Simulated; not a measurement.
# ScAl: ab initio molecular dynamics, part 2 of 2

This session takes ScAl and sets out to run short molecular dynamics at set temperatures.

DFT PBE, scalar-relativistic, plane waves, PAW. The steps go on from the part before.

### Step 7. The last frame on a finer mesh

input.yaml

```yaml
crystal:
  lattice:
    - [0.0, 6.8294015062, 0.0]
    - [0.0, 0.0, 6.8294015062]
    - [6.8294015062, 0.0, 0.0]
  atoms:
    - { symbol: Sc, position: [0.2613509496, 0.1883838698, 0.2521957858] }
    - { symbol: Sc, position: [0.2275629552, 0.7793428127, 0.245447883] }
    - { symbol: Sc, position: [0.7103070264, 0.2286056231, 0.2460890744] }
    - { symbol: Sc, position: [0.7762576864, 0.772864019, 0.2531239351] }
    - { symbol: Sc, position: [0.2741969583, 0.2822975387, 0.7367688349] }
    - { symbol: Sc, position: [0.2287040425, 0.7296789679, 0.7422635162] }
    - { symbol: Sc, position: [0.7398783407, 0.3171776862, 0.7556450729] }
    - { symbol: Sc, position: [0.7768791748, 0.7183792913, 0.7672672095] }
    - { symbol: Al, position: [0.0004511378, 0.0306943636, 0.9590158868] }
    - { symbol: Al, position: [0.0322022535, 0.4737755875, 0.0578856838] }
    - { symbol: Al, position: [0.5047756682, 0.9673176474, 0.9670882276] }
    - { symbol: Al, position: [0.4747110523, 0.50797997, 0.0282665141] }
    - { symbol: Al, position: [0.9834873954, 0.0239538533, 0.5379851443] }
    - { symbol: Al, position: [0.9970794916, 0.4602704972, 0.4463674356] }
    - { symbol: Al, position: [0.5105860727, 0.9773597625, 0.5495284178] }
    - { symbol: Al, position: [0.5048093038, 0.5307735652, 0.4558599117] }
basis:
  ecutwfc: 420
kpoints:
  mp_grid: { grid: [6, 6, 6] }
hamiltonian:
  xc: pbe
scf:
  occupations: { method: fermi_dirac, width: 0.1034 }
output:
  forces: true
  stress: true
  eigenvalues: true
  populations: true
  write_density: true
  write_potential: true
  elf: true
  volumetric_format: npy
```

Started as:

```sh
dft run input.yaml --threads 4 --pin off --max-ram 5120MiB --backend cpu --events-out ev --progress --plain --runs-dir out
```

Standard output:

```text
Warning: RAYON_NUM_THREADS=4 ignored (pool sized by the plan → 4); use --threads N
Engine: dft, x86_64-unknown-linux-gnu
Pseudopotentials: kind: paw
Pseudopotential: Sc, paw, valence charge 11, recommended cutoff 420 eV (normal), Sc.paw
Pseudopotential: Al, paw, valence charge 3, recommended cutoff 420 eV (normal), Al.paw
Functional definition: PBE
  parameter kappa = 0.804
  parameter beta = 0.06672455060314922
  exchange = pbe_x(kappa = kappa, mu = beta*pi^2/3)
  correlation = pbe_c(beta = beta)
Crystal: 16 atoms, lattice volume = 318.528 Å³
Basis set: ecut = 420 eV, 6235 PW (Γ), exchange–correlation on 96×96×96 points (8 copies of the dense FFT grid, shifted against one another)
Bands: 72, of which v1, the nominal top of the filled ones, is band 56 counted from 1 (55 counted from 0)
Symmetry: 1 space group operations
Space group: P1 (ITA 1), of the structure as read, at distance tolerance 6.8e-5 Å
k-points: 112 of 216 (time reversal used)
Non-local potential: Sc, projectors of the file, l = 0: 3, l = 1: 2, l = 2: 3, l = 3: 1
Non-local potential: Al, projectors of the file, l = 0: 2, l = 1: 2, l = 2: 1
PAW form: soft (Blöchl's): semilocal exchange-correlation on the pseudo side does not see the compensation charge
PAW one-centre angular grid: Sc, 590 points (default); XC on 64 Gauss nodes
PAW one-centre angular grid: Al, 110 points (default); XC on 64 Gauss nodes
Initial density: superposition of atomic densities (neutral atoms: chi_scale 0, normalization atom), corrected by the library's trained network
Initial wavefunctions: pseudopotential atomic-orbital guess
Functional: x = pbe(κ = 0.804, μ = 0.2195149727645171), c = pbe(β = 0.06672455060314922)
SCF iter   1: F=—  HF=-21392.508301 eV  |F-HF|=—  |Δ(HF+E_count)|=         —  Δρ=2.34e-3  dr2=2.96e-2  ethr=1.77e-3  ⟨swp⟩=5.6  Hψ=34433  notcnv=0
preconditioner: auto → Kerker (q_TF=auto, 2.292 Å⁻¹)  [metal: Δε(μ)=0.008 eV  Ē_g=3.900 eV  σ=0.103 eV  W_gap=0.02  n_scr=80 (ndim 8)  ℏωp=14.4 eV  f_vac=0.000  D(μ)=9.62/eV (n_scr^D=80)]
SCF iter   2: F=—  HF=-21392.504926 eV  |F-HF|=—  |Δ(HF+E_count)|=   3.38e-3  Δρ=1.36e-3  dr2=9.76e-3  ethr=2.64e-5  ⟨swp⟩=1.8  Hψ=9513  notcnv=0
SCF iter   3: F=—  HF=-21392.503682 eV  |F-HF|=—  |Δ(HF+E_count)|=   1.24e-3  Δρ=2.76e-4  dr2=4.08e-4  ethr=8.72e-6  ⟨swp⟩=2.0  Hψ=10500  notcnv=0
SCF iter   4: F=—  HF=-21392.503623 eV  |F-HF|=—  |Δ(HF+E_count)|=   5.93e-5  Δρ=8.93e-5  dr2=3.29e-5  ethr=3.64e-7  ⟨swp⟩=2.0  Hψ=10323  notcnv=0
SCF iter   5: F=—  HF=-21392.503400 eV  |F-HF|=—  |Δ(HF+E_count)|=   2.23e-4  Δρ=2.14e-5  dr2=2.22e-6  ethr=2.94e-8  ⟨swp⟩=2.8  Hψ=16629  notcnv=0
SCF iter   6: F=—  HF=-21392.503399 eV  |F-HF|=—  |Δ(HF+E_count)|=   3.37e-7  Δρ=5.39e-6  dr2=1.28e-7  ethr=1.98e-9  ⟨swp⟩=2.0  Hψ=10472  notcnv=0
SCF iter   7: F=-21392.503399 eV  HF=-21392.503399 eV  |F-HF|=3.78e-9  |Δ(HF+E_count)|=   2.00e-8  Δρ=1.31e-6  dr2=7.16e-9  ethr=8.93e-11  ⟨swp⟩=9.8  Hψ=45330  notcnv=0
SCF 1 converged in 7 iterations: F = -21392.503399 eV  dr2 = 7.16e-9
SCF converged after 7 iterations
Free energy (F): -21392.503399 eV
Harris-Foulkes:  -21392.503399 eV  (|F-HF|=3.78e-9)
Internal energy: -21392.143732 eV  (E = F + TS)
E sigma→0 (E₀):  -21392.323566 eV
Entropy (-TS):   -0.359667 eV (-22.479 meV/atom)
Fermi energy:    9.057320 eV
--- Per-component energies (eV) ---
  E_band       = -1266.900381
  E_kinetic    = 2271.852675
  E_local      = -7590.087562  (includes V_loc(G=0)·N_el)
  E_nonlocal   = 750.283070
  E_hartree    = 2764.262693
  E_xc         = -1153.035058
  E_vxc        = -1265.671522  (∫ρ·V_xc dr)
  E_paw        = -11385.535785  (= ΣΔE_a)
  E_vpaw       = -961.798154  (= ΣTr[D̂ρ^β])
  E_aug_tail   = 0.000066  (compensation charges beyond the density's cutoff)
  E_ewald      = -7049.883832
  E_smearing   = -0.359667  (= −TS)
  E_closure    = -0.000000  (closes the sum)
  Σ components = -21392.503399   (vs F -21392.503399, Δ=0.00e0)
--- Forces (eV/Å), atoms counted from 1 ---
  atom   1  Sc     0.29477177     0.21631209     0.95772051
  atom   2  Sc     0.44030114     0.44126309    -0.41144325
  atom   3  Sc    -0.16185416     0.66730937    -0.06605358
  atom   4  Sc    -0.32953849    -0.49230540    -0.17461869
  atom   5  Sc     0.07592034    -0.35870823    -0.51782598
  atom   6  Sc    -0.04116871     0.17355645     0.11006163
  atom   7  Sc    -0.07679519     0.05251269    -1.57531729
  atom   8  Sc    -0.19479755    -0.19120605     0.61684490
  atom   9  Al     0.19294473    -0.24056122    -0.08603220
  atom  10  Al    -1.10498567    -0.57120777    -0.12524329
  atom  11  Al    -0.02587675    -0.01922812     0.40045382
  atom  12  Al     0.23862596     0.22659936     0.48179126
  atom  13  Al    -0.08238672    -0.15445023     0.04196989
  atom  14  Al     0.80397876     0.36252636     0.50338144
  atom  15  Al    -0.46066364     0.36034949     0.02266005
  atom  16  Al     0.43152190    -0.47276000    -0.17834913
  max |Σ_I F_I| component: 2.29e-6 eV/Å
--- Stress (GPa, compression-positive) ---
       -2.618774       0.009618       0.171405
        0.009618      -1.860500      -0.648764
        0.171405      -0.648764       1.760145
  P = ⅓ Tr σ = -0.9064 GPa (-9.064 kbar)
--- Band table (eV; the first three rows and the last of 112) ---
  k-point 0: bands = ["-40.4727", "-40.4414", "-40.4390", "-40.4253", "-40.4206", "-40.3922", "-40.3624", "-40.2961", "-19.4097", "-19.2818", "-19.2080", "-19.1974", "-19.1854", "-19.1662", "-19.1632", "-19.1495", "-19.1304", "-19.1231", "-19.1196", "-19.0909", "-19.0306", "-19.0084", "-19.0045", "-18.9962", "-18.9877", "-18.9666", "-18.9594", "-18.9376", "-18.9194", "-18.9151", "-18.8906", "-18.8513", "0.7937", "3.0287", "3.2648", "3.5870", "4.3778", "4.6016", "4.6339", "4.9067", "4.9583", "5.0998", "6.7988", "6.8488", "6.9571", "7.0169", "7.0488", "7.1636", "7.2364", "7.3608", "7.3739", "8.2162", "8.4420", "8.5551", "8.6739", "8.7052", "8.9366", "9.1789", "9.4336", "9.5576", "9.6525", "9.7258", "9.7723", "9.9287", "10.2033", "10.4020", "10.4437", "10.5838", "10.7643", "10.9606", "10.9887", "11.0361"]
  k-point 1: bands = ["-40.4725", "-40.4413", "-40.4391", "-40.4250", "-40.4206", "-40.3923", "-40.3625", "-40.2962", "-19.4098", "-19.2818", "-19.2082", "-19.1967", "-19.1858", "-19.1655", "-19.1560", "-19.1485", "-19.1302", "-19.1161", "-19.1135", "-19.0859", "-19.0388", "-19.0092", "-19.0047", "-18.9970", "-18.9936", "-18.9739", "-18.9591", "-18.9378", "-18.9207", "-18.9186", "-18.8907", "-18.8512", "0.8854", "2.7413", "3.2983", "3.5984", "4.2173", "4.5309", "4.7691", "4.9302", "5.0499", "5.5451", "6.5098", "6.6439", "6.8842", "6.9902", "7.0299", "7.0523", "7.2645", "7.3781", "7.4475", "8.5275", "8.5724", "8.6196", "8.8208", "8.8509", "8.9913", "9.1750", "9.4494", "9.5426", "9.5810", "9.6941", "9.7243", "9.9703", "10.1207", "10.3969", "10.4854", "10.5461", "10.6718", "10.9555", "11.0539", "11.1079"]
  k-point 2: bands = ["-40.4722", "-40.4412", "-40.4394", "-40.4244", "-40.4209", "-40.3926", "-40.3627", "-40.2963", "-19.4098", "-19.2817", "-19.2086", "-19.1950", "-19.1863", "-19.1670", "-19.1467", "-19.1349", "-19.1299", "-19.1008", "-19.0952", "-19.0749", "-19.0600", "-19.0196", "-19.0049", "-19.0025", "-18.9969", "-18.9914", "-18.9588", "-18.9384", "-18.9308", "-18.9189", "-18.8909", "-18.8511", "1.1550", "2.1556", "3.4344", "3.7269", "3.9454", "4.2745", "5.0486", "5.1640", "5.3017", "5.9827", "6.1241", "6.3308", "6.4064", "7.0049", "7.0463", "7.0644", "7.2120", "7.6548", "7.8624", "8.3744", "8.7838", "8.8679", "8.9251", "9.0304", "9.1516", "9.2855", "9.3243", "9.5085", "9.5340", "9.6496", "9.7922", "9.9940", "10.1429", "10.2837", "10.3562", "10.6514", "10.7067", "10.8661", "10.9653", "11.0171"]
  k-point 111: bands = ["-40.4696", "-40.4432", "-40.4373", "-40.4232", "-40.4218", "-40.3950", "-40.3625", "-40.2972", "-19.3978", "-19.2653", "-19.1846", "-19.1637", "-19.1535", "-19.1287", "-19.1263", "-19.1242", "-19.1045", "-19.0941", "-19.0922", "-19.0744", "-19.0671", "-19.0337", "-19.0323", "-19.0299", "-19.0248", "-18.9994", "-18.9926", "-18.9617", "-18.9393", "-18.9313", "-18.9160", "-18.8658", "2.4123", "2.6523", "2.7595", "2.8241", "3.4839", "3.5949", "3.6669", "3.8042", "7.4382", "7.5359", "7.6141", "7.6769", "7.6921", "7.7220", "7.7426", "7.7751", "7.9981", "8.0510", "8.1330", "8.1547", "8.1968", "8.2368", "8.2407", "8.3127", "8.8088", "8.9633", "8.9715", "9.0375", "9.1039", "9.1198", "9.2045", "9.2653", "10.0394", "10.0977", "10.2507", "10.3438", "10.5288", "10.5905", "10.6125", "10.6384"]
--- Löwdin populations: 16 sites ---
  site symbol       q [e]
     0     Sc     10.4660
     1     Sc     10.4613
     2     Sc     10.4153
     3     Sc     10.4119
     4     Sc     10.4106
     5     Sc     10.4182
     6     Sc     10.4324
     7     Sc     10.4495
     8     Al      3.4922
     9     Al      3.4838
    10     Al      3.4968
    11     Al      3.4955
    12     Al      3.4923
    13     Al      3.4876
    14     Al      3.4975
    15     Al      3.5048
  spilling = 0.005219 (of n_electrons = 112.000000)
```

Run time: 31 s. Hardware: 4 threads of an x86-64 CPU, shared host.

The SCF converged, but the job hit its time limit in the analysis after it, so its record is incomplete and it isn't used below.

### Step 8. Results

What follows sums up all 2 parts.

| quantity | value |
| --- | --- |
| mean temperature, second half (1200 K run) | 586 K, spread 89 K |
| mean pressure, second half (1200 K run) | -0.3 GPa |
| mean potential energy above the perfect cell (1200 K run) | 78 meV/atom |
| mean square move, first to last frame (1200 K run) | Al 0.14, Sc 0.10 Å² |
| largest change of the conserved energy (1200 K run) | 0.37 meV/atom |

What this shows: Over the second half of the 1200 K run the temperature averages 586 K, with a standard deviation of 89 K; without a thermostat part of the starting kinetic energy has gone into potential energy. The conserved energy moves by 0.37 meV/atom, 0.2 % of the kinetic energy at the starting temperature, which is small. Among the stored frames no atom gets farther than 0.5 Å from its first place (drift of the whole removed), against a shortest distance of 2.96 Å, so within this short run the atoms stay near their sites. The trajectories are far too short for converged averages.
